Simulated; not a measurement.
**BeHBr+ (doublet): correlated methods under varied settings**

What do other methods and options give for BeHBr+ (doublet) at this geometry, and how long do they take?

Method: the settings change from run to run; program: unnamed code, Gaussian basis.

44 further runs of the same task are left out: 17 for a known fault of the program, 10 that didn't finish, 17 set aside as unsound or not needed. Runs told in other sessions of the task aren't counted.

### Step 1. What is computed

The geometry is a PBE0/def2-TZVP stationary point (not a proven minimum) of the parent state, kept for this charge and spin. No spin-orbit coupling is included. The filled d shell of Br may be among the frozen orbitals whatever the setting's name suggests.

3 atoms, charge 1, spin multiplicity 2.

Atoms are counted from 1 here; the program's logs count them from 0.

Bond lengths: Br1–Be2 2.083 Å, Be2–H3 1.539 Å. Angles: Br1–Be2–H3 69.7°.

### Step 2. CCSD on UHF/cc-pVDZ

Input file in.yaml:

```yaml
crystal:
  periodic: [false, false, false]
  atoms:
    - {symbol: Br, position_ang: [0.000000, 0.011131, 0.226374]}
    - {symbol: Be, position_ang: [0.000000, -0.239372, -1.841083]}
    - {symbol: H, position_ang: [0.000000, 1.257889, -1.484206]}
basis:
  gaussian: {orbitals: cc-pVDZ}
total_charge: 1
magnetization: {spin_polarized: true, initial_magnetization: 1}
correlation: {method: ccsd, electrons: all}
```

Command:

```sh
> dft run in.yaml --threads 1 --pin off --events-out ev --progress --plain --max-ram 2393MiB
```

Standard output (excerpt; [...] marks lines left out):

```text
Functional definition: HF
  name "HF"
  cite "Fock, Z. Phys. 61, 126 (1930) doi:10.1007/BF01340294"
  parent pbe
[...]
487 factors; integrals over basis functions are off by at most 1.0e-3 eV
[...]
mean field -70402.61541168 eV, -2587.2483957727 hartree, gradient 1.5e-6 eV, S^2 0.764049; 10 other end points of the search recorded, 0 dependent functions left out
determinant -70402.61541168 eV, -2587.2483957727 hartree, with singles and doubles -70407.61026564 eV, -2587.4319532698 hartree
determinant -70400.55369472 eV, -2587.1726290716 hartree, with singles and doubles -70405.37820411 eV, -2587.3499265217 hartree
determinant -70400.52869994 eV, -2587.1717105307 hartree, with singles and doubles -70405.38579072 eV, -2587.3502053245 hartree
determinant -70400.51739109 eV, -2587.1712949380 hartree, with singles and doubles -70405.40836323 eV, -2587.3510348488 hartree
determinant -70400.05836965 eV, -2587.1544262113 hartree, with singles and doubles -70404.50675042 eV, -2587.3179011894 hartree
determinant -70399.68033118 eV, -2587.1405335538 hartree, with singles and doubles -70403.73639460 eV, -2587.2895911350 hartree
determinant -70399.64644426 eV, -2587.1392882323 hartree, with singles and doubles -70404.96441996 eV, -2587.3347202347 hartree
reference -70402.61541168 eV, -2587.2483957727 hartree; 20, 19 occupied and 26, 27 virtual orbitals, 487 factors
second order -4.53444220 eV of doubles, -0.00000000 eV of singles
cycle   1  -4.99550744 eV  change   -6.5e-4 eV  update   2.4e-3
[...]
cycle   7  -4.99702760 eV  change    2.5e-6 eV  update   1.3e-5
Total energy: -70407.61243928 eV, -2587.4320331498 hartree
```

It took 15 s on 1 thread of AMD EPYC 7B13, shared host.

From the report: ⟨S²⟩ of the determinant 0.764 (pure doublet: 0.75); correlation -4.9970 eV; T1 0.013; largest double amplitude 0.05.

### Step 3. CCSD(T)/cc-pVDZ

Changes to in.yaml since step 2:

```diff
@@ -9,3 +9,5 @@
 total_charge: 1
-magnetization: {spin_polarized: true, initial_magnetization: 1}
-correlation: {method: ccsd, electrons: all}
+magnetization: {spin_polarized: false, initial_magnetization: 1}
+hamiltonian: {xc: {name: PBE0}}
+correlation: {method: ccsd_t, electrons: valence, diis_vectors: 2}
+scf: {omitted_lower_state_checks: [cluster_reference]}
```

Launched as before.

Standard output (excerpt; [...] marks lines left out):

```text
Functional definition: PBE0
  name "PBE0"
  cite "Adamo & Barone, J. Chem. Phys. 110, 6158 (1999) doi:10.1063/1.478522"
  cite "Perdew, Burke & Ernzerhof, Phys. Rev. Lett. 77, 3865 (1996) doi:10.1103/PhysRevLett.77.3865"
  parent pbe
[...]
487 factors; integrals over basis functions are off by at most 1.0e-3 eV
[...]
mean field -70443.98786431 eV, -2588.7688053633 hartree, gradient 3.1e-6 eV, S^2 0.750000; 0 other end points of the search recorded, 0 dependent functions left out
9 core orbitals not correlated: weight in the atoms' cores, before any rotation towards them, 1.000 or more for the frozen orbitals, at most 0.000 for the correlated occupied ones
reference -70402.25541851 eV, -2587.2351662676 hartree; 11, 10 occupied and 26, 27 virtual orbitals, 487 factors
second order -4.60678209 eV of doubles, -0.23534752 eV of singles
cycle   1  -4.95021561 eV  change   -1.1e-1 eV  update   6.9e-2
[...]
cycle  14  -5.11127354 eV  change    2.0e-6 eV  update   2.3e-5
perturbative correction -0.16963894 eV, -0.0062341160 hartree
Total energy: -70407.53633099 eV, -2587.4292362217 hartree
Checks for a lower state left out: cluster_reference
```

Run time: 2.6 s. Hardware: 1 thread of AMD EPYC 7B13, shared host.

From the report: correlation -5.2809 eV; T1 0.011; largest double amplitude 0.04. The orbitals are Kohn-Sham ones, so correlation energy and T1 don't compare with those on Hartree-Fock orbitals.

### Step 4. BCCD(T)/def2-SVPD

Input file in.yaml:

```yaml
crystal:
  periodic: [false, false, false]
  atoms:
    - {symbol: Br, position_ang: [0.000000, 0.011131, 0.226374]}
    - {symbol: Be, position_ang: [0.000000, -0.239372, -1.841083]}
    - {symbol: H, position_ang: [0.000000, 1.257889, -1.484206]}
basis:
  gaussian: {orbitals: def2-SVPD}
total_charge: 1
magnetization: {spin_polarized: false, initial_magnetization: 1}
hamiltonian: {xc: {name: r2SCAN}}
correlation: {method: bccd_t, electrons: outside_noble_gas}
```

Same command.

Standard output (excerpt; [...] marks lines left out):

```text
Functional definition: r2SCAN
  name "r2SCAN"
  cite "Furness, Kaplan, Ning, Perdew & Sun, J. Phys. Chem. Lett. 11, 8208 (2020) doi:10.1021/acs.jpclett.0c02405"
  cite "Furness, Kaplan, Ning, Perdew & Sun, J. Phys. Chem. Lett. 11, 9248 (2020) doi:10.1021/acs.jpclett.0c03077"
  parent r2scan
[...]
626 factors; integrals over basis functions are off by at most 5.7e-4 eV
[...]
mean field -70444.25838402 eV, -2588.7787467795 hartree, gradient 7.7e-6 eV, S^2 0.750000; 1 other end points of the search recorded, 0 dependent functions left out
[...]
15 core orbitals not correlated: weight in the atoms' cores, before any rotation towards them, 1.000 or more for the frozen orbitals, at most 0.000 for the correlated occupied ones
reference -70393.92177328 eV, -2586.9289104543 hartree; 5, 4 occupied and 41, 42 virtual orbitals, 626 factors
second order -4.31279743 eV of doubles, -0.19873771 eV of singles
cycle   1  -4.70829412 eV  change   -2.0e-1 eV  update   6.4e-2
[...]
cycle  12  -4.85388705 eV  change    6.3e-6 eV  update   1.0e-5
perturbative correction -0.16809959 eV, -0.0061775459 hartree
Total energy: -70398.94375993 eV, -2587.1134650593 hartree
```

Wall time 7 s (1 thread of AMD EPYC 7B13, shared host).

From the report: correlation -5.0220 eV; largest double amplitude 0.04.

### Step 5. All runs side by side

```
                                 level         correlated  functions  energy (eV)   time
                   CCSD on UHF/cc-pVDZ                all         46  -70407.6124   15 s
    CCSD(T)/cc-pVDZ (on PBE0 orbitals)            valence         46  -70407.5363  2.6 s
BCCD(T)/def2-SVPD (on r2SCAN orbitals)  outside noble gas         61  -70398.9438    7 s
```

### Step 6. Outcome

```
quantity                                      value
    runs                                          3
quickest  CCSD(T)/cc-pVDZ (on PBE0 orbitals), 2.6 s
 slowest                  CCSD on UHF/cc-pVDZ, 15 s
```

What this shows: Total energies in different bases, with other cores or another treatment of relativity can't be set against each other. «valence» and «outside noble gas» are the program's key words; the logs give how many orbitals each freezes, and for Ga to Kr the 3d shell needn't follow the word's plain sense. CCSD on UHF/cc-pVDZ took 6 times as long as CCSD(T)/cc-pVDZ (on PBE0 orbitals); the jobs differ in more than the method.
